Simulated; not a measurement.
# ZnNi: a line through an energy map

Aim: follow the energy of ZnNi (P4/mmm, No. 123; 2 atoms in the cell) along one coordinate, volume per atom, with the other held at c/a of the conventional cell = 1.249.

Program: an electronic-structure code. Level of theory: DFT PBE, scalar-relativistic, plane waves, PAW. These are calculated values, not measurements.

## (1) The system as given

The structure is tetragonal, space group P4/mmm (No. 123). The conventional cell has a = 2.708 Å, b = 2.708 Å, c = 3.292 Å, α = 90.00°, β = 90.00°, γ = 90.00°. Zn (site symmetry 4/mmm) has 8 Ni at 2.53 Å and 4 Zn at 2.71 Å as nearest neighbours. Ni (site symmetry 4/mmm) is surrounded by 8 Zn at 2.53 Å and 4 Ni at 2.71 Å.

Structure file:

```cif
data_structure
_symmetry_space_group_name_H-M 'P 1'
_symmetry_Int_Tables_number 1
_cell_length_a 2.7079
_cell_length_b 2.7079
_cell_length_c 3.2922
_cell_angle_alpha 90.000
_cell_angle_beta 90.000
_cell_angle_gamma 89.996
_cell_volume 24.14
loop_
_atom_site_label
_atom_site_type_symbol
_atom_site_fract_x
_atom_site_fract_y
_atom_site_fract_z
_atom_site_occupancy
Zn1 Zn 0.50000 0.50000 0.50000 1
Ni1 Ni 0.00000 0.00000 0.00000 1
```

It goes back to a database entry, which need not be the stable form.

This cell was relaxed beforehand with the same method: volume 12.07 Å³/atom, gap on the mesh none (metal).

## (2) What is varied

The energy is mapped over volume and the cell's shape.

The axes are (1) volume per atom: 7 values from 10.62 to 13.52 Å³; (2) c/a of the conventional cell: 7 values from 1.122 to 1.317.

Nothing else is relaxed (symmetry fixes all fractional coordinates). Energies count from the relaxed crystal. Points are written as (first, second).

## (3) The run at (10.62 Å³, 1.249)

input.yaml reads:

```yaml
crystal:
  lattice:
    - [1.80768179, -1.8185611699, 0.1998833489]
    - [1.80768179, 1.8185611699, 0.1998833489]
    - [-0.3529384738, 0.0, 3.1921186827]
  atoms:
    - { symbol: Zn, position: [0.5, 0.5, 0.5] }
    - { symbol: Ni, position: [0.0, 0.0, 0.0] }
basis:
  ecutwfc: 520.0
kpoints:
  mp_grid: { grid: [18, 18, 16] }
hamiltonian:
  xc: pbe
scf:
  occupations: { method: gaussian, width: 0.15 }
output:
  forces: true
  stress: true
  eigenvalues: true
```

Started as:

```sh
$ dft run input.yaml --threads 2 --pin off --max-ram 4096MiB --backend cpu --events-out ev --progress --plain --runs-dir out
```

The log of the run, shortened:

```text
Warning: 4 symmetry operations that the atoms keep within the bar at which the run's group was sought (crystal.symmetry.tolerance 1.0e-5, or twice it) were not taken beside the 4 unitary ones that the detection took (of a slab, those that keep its plane). If the more symmetric cell is [...]
Warning: RAYON_NUM_THREADS=2 ignored (pool sized by the plan → 2); use --threads N
[...]
Pseudopotentials: kind: paw
Pseudopotential: Zn, paw, valence charge 12, recommended cutoff 420 eV (normal), Zn.paw
Pseudopotential: Ni, paw, valence charge 18, recommended cutoff 420 eV (normal), Ni.paw
Functional definition: PBE
[...]
Crystal: 2 atoms, lattice volume = 21.244 Å³
Basis set: ecut = 520 eV, 575 PW (Γ), exchange–correlation on 40×40×48 points (8 copies of the dense FFT grid, shifted against one another)
Bands: 19, of which v1, the nominal top of the filled ones, is band 15 counted from 1 (14 counted from 0)
Symmetry: 4 space group operations
Space group: C2/m (ITA 12), of the structure as read, at distance tolerance 2.8e-5 Å
k-points: 1379 of 5184
[...]
SCF iter   1: F=—  HF=-9159.051993 eV  |F-HF|=—  |Δ(HF+E_count)|=         —  Δρ=1.58e-3  dr2=1.35e-4  ethr=1.77e-3  ⟨swp⟩=5.3  Hψ=124133  notcnv=0
[...]
SCF iter   6: F=-9159.052157 eV  HF=-9159.052157 eV  |F-HF|=7.93e-9  |Δ(HF+E_count)|=   2.13e-8  Δρ=8.28e-6  dr2=1.14e-8  ethr=3.33e-10  ⟨swp⟩=6.4  Hψ=134022  notcnv=0
[...]
SCF converged after 6 iterations
Free energy (F): -9159.052157 eV
[...]
E sigma→0 (E₀):  -9159.048542 eV
Entropy (-TS):   -0.007230 eV (-3.615 meV/atom)
Fermi energy:    17.607518 eV
[...]
--- Forces (eV/Å), atoms counted from 1 ---
  atom   1  Zn     0.00000000     0.00000000     0.00000000
  atom   2  Ni     0.00000000     0.00000000     0.00000000
[...]
--- Stress (GPa, compression-positive) ---
       26.424173       0.000000       0.202177
        0.000000      26.458832       0.000000
        0.202177       0.000000      24.605151
  P = ⅓ Tr σ = 25.8294 GPa (258.294 kbar)
--- Band table (eV; the first three rows and the last of 1379) ---
  k-point 0: bands = ["-85.4174", "-45.8756", "-45.7703", "-45.7703", "6.5325", "9.4274", "9.5201", "10.5675", "10.5677", "10.8366", "14.8985", "15.1483", "16.6561", "16.6561", "16.9827", "20.3525", "27.1489", "28.5995", "28.5997"]
[...]
```

Run time: 11 s. Hardware: 2 threads of Intel Xeon Platinum 8488C (Sapphire Rapids), shared host; peak memory 0.93 GiB.

On the map this point reads 105 meV/atom.

## (4) The run at (11.11 Å³, 1.249)

Edit input.yaml of step 3 so:

```diff
@@ -2,5 +2,5 @@
   lattice:
-    - [1.80768179, -1.8185611699, 0.1998833489]
-    - [1.80768179, 1.8185611699, 0.1998833489]
-    - [-0.3529384738, 0.0, 3.1921186827]
+    - [1.8346761064, -1.8457179493, 0.2028682295]
+    - [1.8346761064, 1.8457179493, 0.2028682295]
+    - [-0.358208944, 0.0, 3.2397869517]
   atoms:
```

Started as:

```sh
$ dft run input.yaml --threads 2 --pin off --max-ram 4096MiB --backend cpu --events-out ev --progress --plain --runs-dir out
```

The log of the run, shortened:

```text
Warning: 4 symmetry operations that the atoms keep within the bar at which the run's group was sought (crystal.symmetry.tolerance 1.0e-5, or twice it) were not taken beside the 4 unitary ones that the detection took (of a slab, those that keep its plane). If the more symmetric cell is [...]
Warning: RAYON_NUM_THREADS=2 ignored (pool sized by the plan → 2); use --threads N
[...]
[... 4 set-up lines as earlier in the session ...]
[...]
Crystal: 2 atoms, lattice volume = 22.210 Å³
Basis set: ecut = 520 eV, 593 PW (Γ), exchange–correlation on 40×40×50 points (8 copies of the dense FFT grid, shifted against one another)
Bands: 19, of which v1, the nominal top of the filled ones, is band 15 counted from 1 (14 counted from 0)
[... 2 set-up lines as earlier in the session ...]
k-points: 1379 of 5184
[...]
SCF iter   1: F=—  HF=-9159.174149 eV  |F-HF|=—  |Δ(HF+E_count)|=         —  Δρ=1.62e-3  dr2=1.92e-4  ethr=1.77e-3  ⟨swp⟩=5.1  Hψ=121310  notcnv=0
[...]
SCF iter   6: F=-9159.174424 eV  HF=-9159.174424 eV  |F-HF|=4.03e-9  |Δ(HF+E_count)|=   3.90e-9  Δρ=6.61e-6  dr2=6.74e-9  ethr=3.33e-10  ⟨swp⟩=5.8  Hψ=119976  notcnv=0
[...]
SCF converged after 6 iterations
Free energy (F): -9159.174424 eV
[...]
E sigma→0 (E₀):  -9159.170632 eV
Entropy (-TS):   -0.007585 eV (-3.793 meV/atom)
Fermi energy:    16.648341 eV
[...]
--- Forces (eV/Å), atoms counted from 1 ---
  atom   1  Zn     0.00000000     0.00000000     0.00000000
  atom   2  Ni     0.00000000     0.00000000     0.00000000
[...]
--- Stress (GPa, compression-positive) ---
       15.684130       0.000000       0.181095
        0.000000      15.714612       0.000000
        0.181095       0.000000      14.055363
  P = ⅓ Tr σ = 15.1514 GPa (151.514 kbar)
--- Band table (eV; the first three rows and the last of 1379) ---
  k-point 0: bands = ["-86.2906", "-46.7443", "-46.6487", "-46.6487", "5.9447", "8.6737", "8.7775", "9.7216", "9.7218", "9.9628", "14.1001", "14.3122", "15.7466", "15.7466", "16.0615", "19.3585", "25.8242", "27.3436", "27.3438"]
[...]
```

It took 12 s on 2 threads of Intel Xeon Platinum 8488C (Sapphire Rapids), shared host; peak memory 0.95 GiB.

That is 43 meV/atom from the zero.

## (5) The run at (11.59 Å³, 1.249)

Edit input.yaml of step 4 so:

```diff
@@ -2,5 +2,5 @@
   lattice:
-    - [1.8346761064, -1.8457179493, 0.2028682295]
-    - [1.8346761064, 1.8457179493, 0.2028682295]
-    - [-0.358208944, 0.0, 3.2397869517]
+    - [1.8608450851, -1.8720444238, 0.2057618489]
+    - [1.8608450851, 1.8720444238, 0.2057618489]
+    - [-0.3633182721, 0.0, 3.2859977872]
   atoms:
```

Started as:

```sh
$ dft run input.yaml --threads 2 --pin off --max-ram 4096MiB --backend cpu --events-out ev --progress --plain --runs-dir out
```

The log of the run, shortened:

```text
[...]
SCF converged after 6 iterations
Free energy (F): -9159.239300 eV
[...]
E sigma→0 (E₀):  -9159.235362 eV
Entropy (-TS):   -0.007876 eV (-3.938 meV/atom)
Fermi energy:    15.773630 eV
[...]
--- Forces (eV/Å), atoms counted from 1 ---
  atom   1  Zn    -0.00000000     0.00000000    -0.00000000
  atom   2  Ni     0.00000000     0.00000000     0.00000000
[...]
--- Stress (GPa, compression-positive) ---
        7.217031      -0.000000       0.161294
       -0.000000       7.243896       0.000000
        0.161294       0.000000       5.766766
  P = ⅓ Tr σ = 6.7426 GPa (67.426 kbar)
--- Band table (eV; the first three rows and the last of 1379) ---
  k-point 0: bands = ["-87.0886", "-47.5387", "-47.4513", "-47.4513", "5.4117", "7.9757", "8.0881", "8.9419", "8.9420", "9.1589", "13.3696", "13.5499", "14.9160", "14.9161", "15.2196", "18.4511", "24.6060", "26.1908", "26.1911"]
[...]
```

Run time: 13 s. Hardware: 2 threads of Intel Xeon Platinum 8488C (Sapphire Rapids), shared host; peak memory 0.98 GiB.

On the map this point reads 11 meV/atom.

## (6) The run at (12.07 Å³, 1.249)

input.yaml reads:

```yaml
crystal:
  lattice:
    - [1.8863639809, -1.897716903, 0.2085835858]
    - [1.8863639809, 1.897716903, 0.2085835858]
    - [-0.3683006756, 0.0, 3.3310606653]
  atoms:
    - { symbol: Zn, position: [0.5, 0.5, 0.5] }
    - { symbol: Ni, position: [0.0, 0.0, 0.0] }
basis:
  ecutwfc: 520.0
kpoints:
  mp_grid: { grid: [18, 18, 16] }
hamiltonian:
  xc: pbe
scf:
  occupations: { method: gaussian, width: 0.15 }
output:
  forces: true
  stress: true
  eigenvalues: true
  write_density: true
  write_potential: true
  elf: true
  volumetric_format: npy
```

Started as:

```sh
$ dft run input.yaml --threads 2 --pin off --max-ram 4096MiB --backend cpu --events-out ev --progress --plain --runs-dir out
```

The log of the run:

```text
[... 32 lines left out ...]
SCF 1 converged in 6 iterations: F = -9159.259091 eV  dr2 = 1.35e-8
SCF converged after 6 iterations
Free energy (F): -9159.259091 eV
Harris-Foulkes:  -9159.259091 eV  (|F-HF|=8.58e-9)
Internal energy: -9159.250975 eV  (E = F + TS)
E sigma→0 (E₀):  -9159.255033 eV
Entropy (-TS):   -0.008116 eV (-4.058 meV/atom)
Fermi energy:    14.969112 eV
--- Per-component energies (eV) ---
  E_band       = -233.896122
  E_kinetic    = 416.110319
  E_local      = -5143.641701  (includes V_loc(G=0)·N_el)
  E_nonlocal   = 1250.763330
  E_hartree    = 2165.372414
  E_xc         = -223.088236
  E_vxc        = -162.753968  (∫ρ·V_xc dr)
  E_paw        = -3458.777065  (= ΣΔE_a)
  E_vpaw       = -925.126597  (= ΣTr[D̂ρ^β])
  E_aug_tail   = 0.000265  (compensation charges beyond the density's cutoff)
  E_ewald      = -4165.990303
  E_smearing   = -0.008116  (= −TS)
  E_closure    = 0.000000  (closes the sum)
  Σ components = -9159.259091   (vs F -9159.259091, Δ=0.00e0)
--- Forces (eV/Å), atoms counted from 1 ---
  atom   1  Zn     0.00000000     0.00000000     0.00000000
  atom   2  Ni     0.00000000     0.00000000     0.00000000
  max |Σ_I F_I| component: 1.34e-29 eV/Å
--- Stress (GPa, compression-positive) ---
        0.500246      -0.000000       0.143072
       -0.000000       0.523942       0.000000
        0.143072       0.000000      -0.785881
  P = ⅓ Tr σ = 0.0794 GPa (0.794 kbar)
--- Band table (eV; the first three rows and the last of 1379) ---
  k-point 0: bands = ["-87.8240", "-48.2710", "-48.1907", "-48.1907", "4.9240", "7.3243", "7.4433", "8.2174", "8.2176", "8.4131", "12.6958", "12.8488", "14.1513", "14.1513", "14.4439", "17.6158", "23.4762", "25.1241", "25.1244"]
  k-point 1: bands = ["-87.8240", "-48.2711", "-48.1907", "-48.1907", "4.9775", "7.3283", "7.4530", "8.2175", "8.2176", "8.4140", "12.6914", "12.8199", "14.1355", "14.1355", "14.4427", "17.2458", "23.9621", "25.2081", "25.2084"]
  k-point 2: bands = ["-87.8240", "-48.2715", "-48.1907", "-48.1907", "5.1364", "7.3397", "7.4824", "8.2178", "8.2179", "8.4164", "12.6788", "12.7190", "14.0910", "14.0910", "14.4393", "16.4057", "25.1620", "25.4567", "25.4569"]
  k-point 1378: bands = ["-87.8159", "-48.2650", "-48.2366", "-48.2366", "7.3575", "7.6631", "7.6632", "8.4494", "8.7228", "11.7817", "12.0391", "12.0394", "14.2058", "14.8659", "20.2177", "20.3270", "20.3281", "20.4198", "20.4212"]
```

It took 18 s on 2 threads of Intel Xeon Platinum 8488C (Sapphire Rapids), shared host; peak memory 0.96 GiB.

Density in the ac plane at y = 0.000 (fractional), which holds Ni.

Values in e/Å³, 12 rows by 10 columns:
```
31.33 17.52  4.28  0.79  0.32  0.25  0.32  0.79  4.28 17.52
 6.14  3.90  1.35  0.45  0.27  0.23  0.27  0.45  1.35  3.90
 0.90  0.70  0.43  0.29  0.23  0.22  0.23  0.29  0.43  0.70
 0.29  0.27  0.24  0.23  0.22  0.22  0.22  0.23  0.24  0.27
 0.18  0.18  0.19  0.20  0.22  0.23  0.22  0.20  0.19  0.18
 0.16  0.16  0.18  0.20  0.23  0.25  0.23  0.20  0.18  0.16
 0.18  0.18  0.19  0.20  0.22  0.23  0.22  0.20  0.19  0.18
 0.29  0.27  0.24  0.23  0.22  0.22  0.22  0.23  0.24  0.27
 0.90  0.70  0.43  0.29  0.23  0.22  0.23  0.29  0.43  0.70
 6.14  3.90  1.35  0.45  0.27  0.23  0.27  0.45  1.35  3.90
31.33 17.52  4.28  0.79  0.32  0.25  0.32  0.79  4.28 17.52
60.81 32.62  7.03  1.05  0.35  0.27  0.35  1.05  7.03 32.62
```
Columns run along a and rows up along c, over one cell in 10 and 12 even steps from the bottom left corner. Atoms in the plane (fractional): Ni at (0.00, 0.00).

ELF in the same plane.

Ten even steps from ' ' (0.16) to '@' (0.73):
```
%%##**==::..      ..::..      ..::==**##
++++==--..        ..::..        ..--==++
----::::..      ..::::::..      ..::::--
......          ..::--::..          ....
              ..::::--::::..            
          ....::::::--::::::....        
        ....::::::::::::::::::....      
    ......::::::::::::::::::::::......  
..........::::::::::..::::::::::........
..........::::::..........::::::........
..........::::::::::..::::::::::........
    ......::::::::::::::::::::::......  
        ....::::::::::::::::::....      
          ....::::::--::::::....        
              ..::::--::::..            
......          ..::--::..          ....
----::::..      ..::::::..      ..::::--
++++==--..        ..::..        ..--==++
%%##**==::..      ..::..      ..::==**##
@@%%##==::..      ..::..      ..::==##%%
```
Columns run along a and rows up along c, over one cell in 20 and 20 even steps from the bottom left corner. Atoms in the plane (fractional): Ni at (0.00, 0.00).

Both are smooth PAW fields of the valence electrons: close to the nuclei they are not physical.

On the map this point reads 1.1 meV/atom.

## (7) Point (12.55 Å³, 1.249)

input.yaml reads:

```yaml
crystal:
  lattice:
    - [1.911183528, -1.9226858244, 0.2113279926]
    - [1.911183528, 1.9226858244, 0.2113279926]
    - [-0.3731465357, 0.0, 3.3748885891]
  atoms:
    - { symbol: Zn, position: [0.5, 0.5, 0.5] }
    - { symbol: Ni, position: [0.0, 0.0, 0.0] }
basis:
  ecutwfc: 520.0
kpoints:
  mp_grid: { grid: [18, 18, 16] }
hamiltonian:
  xc: pbe
scf:
  occupations: { method: gaussian, width: 0.15 }
output:
  forces: true
  stress: true
  eigenvalues: true
```

Started as:

```sh
$ dft run input.yaml --threads 2 --pin off --max-ram 4096MiB --backend cpu --events-out ev --progress --plain --runs-dir out
```

The log of the run, shortened:

```text
[...]
SCF converged after 6 iterations
Free energy (F): -9159.243101 eV
[...]
E sigma→0 (E₀):  -9159.238938 eV
Entropy (-TS):   -0.008326 eV (-4.163 meV/atom)
Fermi energy:    14.229368 eV
[...]
--- Forces (eV/Å), atoms counted from 1 ---
  atom   1  Zn     0.00000000     0.00000000    -0.00000000
  atom   2  Ni     0.00000000     0.00000000     0.00000000
[...]
--- Stress (GPa, compression-positive) ---
       -4.808664      -0.000000       0.126526
       -0.000000      -4.787768       0.000000
        0.126526       0.000000      -5.945819
  P = ⅓ Tr σ = -5.1808 GPa (-51.808 kbar)
--- Band table (eV; the first three rows and the last of 1379) ---
  k-point 0: bands = ["-88.5012", "-48.9456", "-48.8716", "-48.8716", "4.4780", "6.7169", "6.8407", "7.5448", "7.5449", "7.7218", "12.0745", "12.2045", "13.4474", "13.4474", "13.7294", "16.8469", "22.4290", "24.1376", "24.1379"]
[...]
```

Wall time 15 s (2 threads of Intel Xeon Platinum 8488C (Sapphire Rapids), shared host); peak memory 1 GiB.

On the map this point reads 9 meV/atom.

## (8) Point (13.04 Å³, 1.249)

Edit input.yaml of step 7 so:

```diff
@@ -2,5 +2,5 @@
   lattice:
-    - [1.911183528, -1.9226858244, 0.2113279926]
-    - [1.911183528, 1.9226858244, 0.2113279926]
-    - [-0.3731465357, 0.0, 3.3748885891]
+    - [1.93538781, -1.9470357778, 0.2140043668]
+    - [1.93538781, 1.9470357778, 0.2140043668]
+    - [-0.3778722692, 0.0, 3.4176300392]
   atoms:
```

Started as:

```sh
$ dft run input.yaml --threads 2 --pin off --max-ram 4096MiB --backend cpu --events-out ev --progress --plain --runs-dir out
```

The log of the run, shortened:

```text
Warning: 4 symmetry operations that the atoms keep within the bar at which the run's group was sought (crystal.symmetry.tolerance 1.0e-5, or twice it) were not taken beside the 4 unitary ones that the detection took (of a slab, those that keep its plane). If the more symmetric cell is [...]
Warning: RAYON_NUM_THREADS=2 ignored (pool sized by the plan → 2); use --threads N
[...]
[... 4 set-up lines as earlier in the session ...]
[...]
Crystal: 2 atoms, lattice volume = 26.072 Å³
Basis set: ecut = 520 eV, 709 PW (Γ), exchange–correlation on 48×48×54 points (8 copies of the dense FFT grid, shifted against one another)
Bands: 19, of which v1, the nominal top of the filled ones, is band 15 counted from 1 (14 counted from 0)
[... 1 set-up line as earlier in the session ...]
Space group: C2/m (ITA 12), of the structure as read, at distance tolerance 3.0e-5 Å
k-points: 1379 of 5184
[...]
SCF iter   1: F=—  HF=-9159.198603 eV  |F-HF|=—  |Δ(HF+E_count)|=         —  Δρ=2.70e-3  dr2=7.91e-4  ethr=1.77e-3  ⟨swp⟩=4.8  Hψ=116746  notcnv=0
[...]
SCF iter   6: F=-9159.198848 eV  HF=-9159.198848 eV  |F-HF|=5.61e-9  |Δ(HF+E_count)|=   3.49e-8  Δρ=7.60e-6  dr2=1.00e-8  ethr=3.33e-10  ⟨swp⟩=5.3  Hψ=104842  notcnv=0
[...]
SCF converged after 6 iterations
Free energy (F): -9159.198848 eV
[...]
E sigma→0 (E₀):  -9159.194588 eV
Entropy (-TS):   -0.008521 eV (-4.260 meV/atom)
Fermi energy:    13.545840 eV
[...]
--- Forces (eV/Å), atoms counted from 1 ---
  atom   1  Zn    -0.00000000     0.00000000    -0.00000000
  atom   2  Ni     0.00000000     0.00000000     0.00000000
[...]
--- Stress (GPa, compression-positive) ---
       -9.007030      -0.000000       0.111510
       -0.000000      -8.988609      -0.000000
        0.111510      -0.000000     -10.009055
  P = ⅓ Tr σ = -9.3349 GPa (-93.349 kbar)
--- Band table (eV; the first three rows and the last of 1379) ---
  k-point 0: bands = ["-89.1276", "-49.5699", "-49.5014", "-49.5014", "4.0678", "6.1482", "6.2754", "6.9173", "6.9174", "7.0778", "11.4989", "11.6093", "12.7964", "12.7964", "13.0682", "16.1357", "21.4537", "23.2209", "23.2212"]
[...]
```

It took 15 s on 2 threads of Intel Xeon Platinum 8488C (Sapphire Rapids), shared host; peak memory 1 GiB.

On the map this point reads 31 meV/atom.

## (9) Grid point (13.52 Å³, 1.249)

Edit input.yaml of step 8 so:

```diff
@@ -2,5 +2,5 @@
   lattice:
-    - [1.93538781, -1.9470357778, 0.2140043668]
-    - [1.93538781, 1.9470357778, 0.2140043668]
-    - [-0.3778722692, 0.0, 3.4176300392]
+    - [1.9590013717, -1.9707914557, 0.2166154225]
+    - [1.9590013717, 1.9707914557, 0.2166154225]
+    - [-0.3824826683, 0.0, 3.4593283579]
   atoms:
```

Started as:

```sh
$ dft run input.yaml --threads 2 --pin off --max-ram 4096MiB --backend cpu --events-out ev --progress --plain --runs-dir out
```

The log of the run, shortened:

```text
Warning: 4 symmetry operations that the atoms keep within the bar at which the run's group was sought (crystal.symmetry.tolerance 1.0e-5, or twice it) were not taken beside the 4 unitary ones that the detection took (of a slab, those that keep its plane). If the more symmetric cell is [...]
Warning: RAYON_NUM_THREADS=2 ignored (pool sized by the plan → 2); use --threads N
[...]
[... 4 set-up lines as earlier in the session ...]
[...]
Crystal: 2 atoms, lattice volume = 27.038 Å³
Basis set: ecut = 520 eV, 733 PW (Γ), exchange–correlation on 48×48×54 points (8 copies of the dense FFT grid, shifted against one another)
Bands: 19, of which v1, the nominal top of the filled ones, is band 15 counted from 1 (14 counted from 0)
[... 2 set-up lines as earlier in the session ...]
k-points: 1379 of 5184
[...]
SCF iter   1: F=—  HF=-9159.132151 eV  |F-HF|=—  |Δ(HF+E_count)|=         —  Δρ=2.88e-3  dr2=9.65e-4  ethr=1.77e-3  ⟨swp⟩=4.9  Hψ=117077  notcnv=0
[...]
SCF iter   6: F=-9159.132317 eV  HF=-9159.132317 eV  |F-HF|=1.10e-8  |Δ(HF+E_count)|=   2.50e-8  Δρ=9.01e-6  dr2=1.53e-8  ethr=3.33e-10  ⟨swp⟩=5.2  Hψ=108947  notcnv=0
[...]
SCF converged after 6 iterations
Free energy (F): -9159.132317 eV
[...]
E sigma→0 (E₀):  -9159.127963 eV
Entropy (-TS):   -0.008708 eV (-4.354 meV/atom)
Fermi energy:    12.912662 eV
[...]
--- Forces (eV/Å), atoms counted from 1 ---
  atom   1  Zn     0.00000000    -0.00000000     0.00000000
  atom   2  Ni     0.00000000     0.00000000     0.00000000
[...]
--- Stress (GPa, compression-positive) ---
      -12.315089      -0.000000       0.097983
       -0.000000     -12.298844      -0.000000
        0.097983      -0.000000     -13.195419
  P = ⅓ Tr σ = -12.6031 GPa (-126.031 kbar)
--- Band table (eV; the first three rows and the last of 1379) ---
  k-point 0: bands = ["-89.7083", "-50.1489", "-50.0854", "-50.0854", "3.6896", "5.6148", "5.7441", "6.3308", "6.3309", "6.4768", "10.9644", "11.0581", "12.1930", "12.1930", "12.4550", "15.4763", "20.5433", "22.3675", "22.3678"]
[...]
```

Wall time 14 s (2 threads of Intel Xeon Platinum 8488C (Sapphire Rapids), shared host); peak memory 1.1 GiB.

On the map this point reads 64 meV/atom.

## (10) The line in numbers

| volume per atom (Å³) | step | energy (meV/atom) | slope (meV/atom per Å³) | pressure (GPa) |
| --- | --- | --- | --- | --- |
| 10.62 | 3 | 105 | −161 | 25.8 |
| 11.11 | 4 | 43 | −95 | 15.2 |
| 11.59 | 5 | 11 | −42 | 6.7 |
| 12.07 | 6 | 1.1 | 0 | 0.1 |
| 12.55 | 7 | 9 | 32 | −5.2 |
| 13.04 | 8 | 31 | 58 | −9.3 |
| 13.52 | 9 | 64 | 79 | −12.6 |

Energies count from the relaxed crystal. Slopes come from the forces and the stress, not from differences of energies.

The lowest point of the line is at 12.07 Å³, 1.1 meV/atom from the zero. Energies and slopes round the minimum, fitted together, put the minimum at 12.077 Å³, with a curvature of about 76 meV/atom per (Å³)². V·d²E/dV² there is about 150 GPa, a bulk modulus under this line's constraint. The well is lopsided: two grid steps out, the energy rises by 42 meV/atom towards smaller values and 30 meV/atom towards larger ones. The highest point, at 10.62 Å³, lies 103 meV/atom above the lowest. This is one cut through a surface in two coordinates; the map's lowest point lies off it. Metallic runs without spin could have a lower magnetic solution.
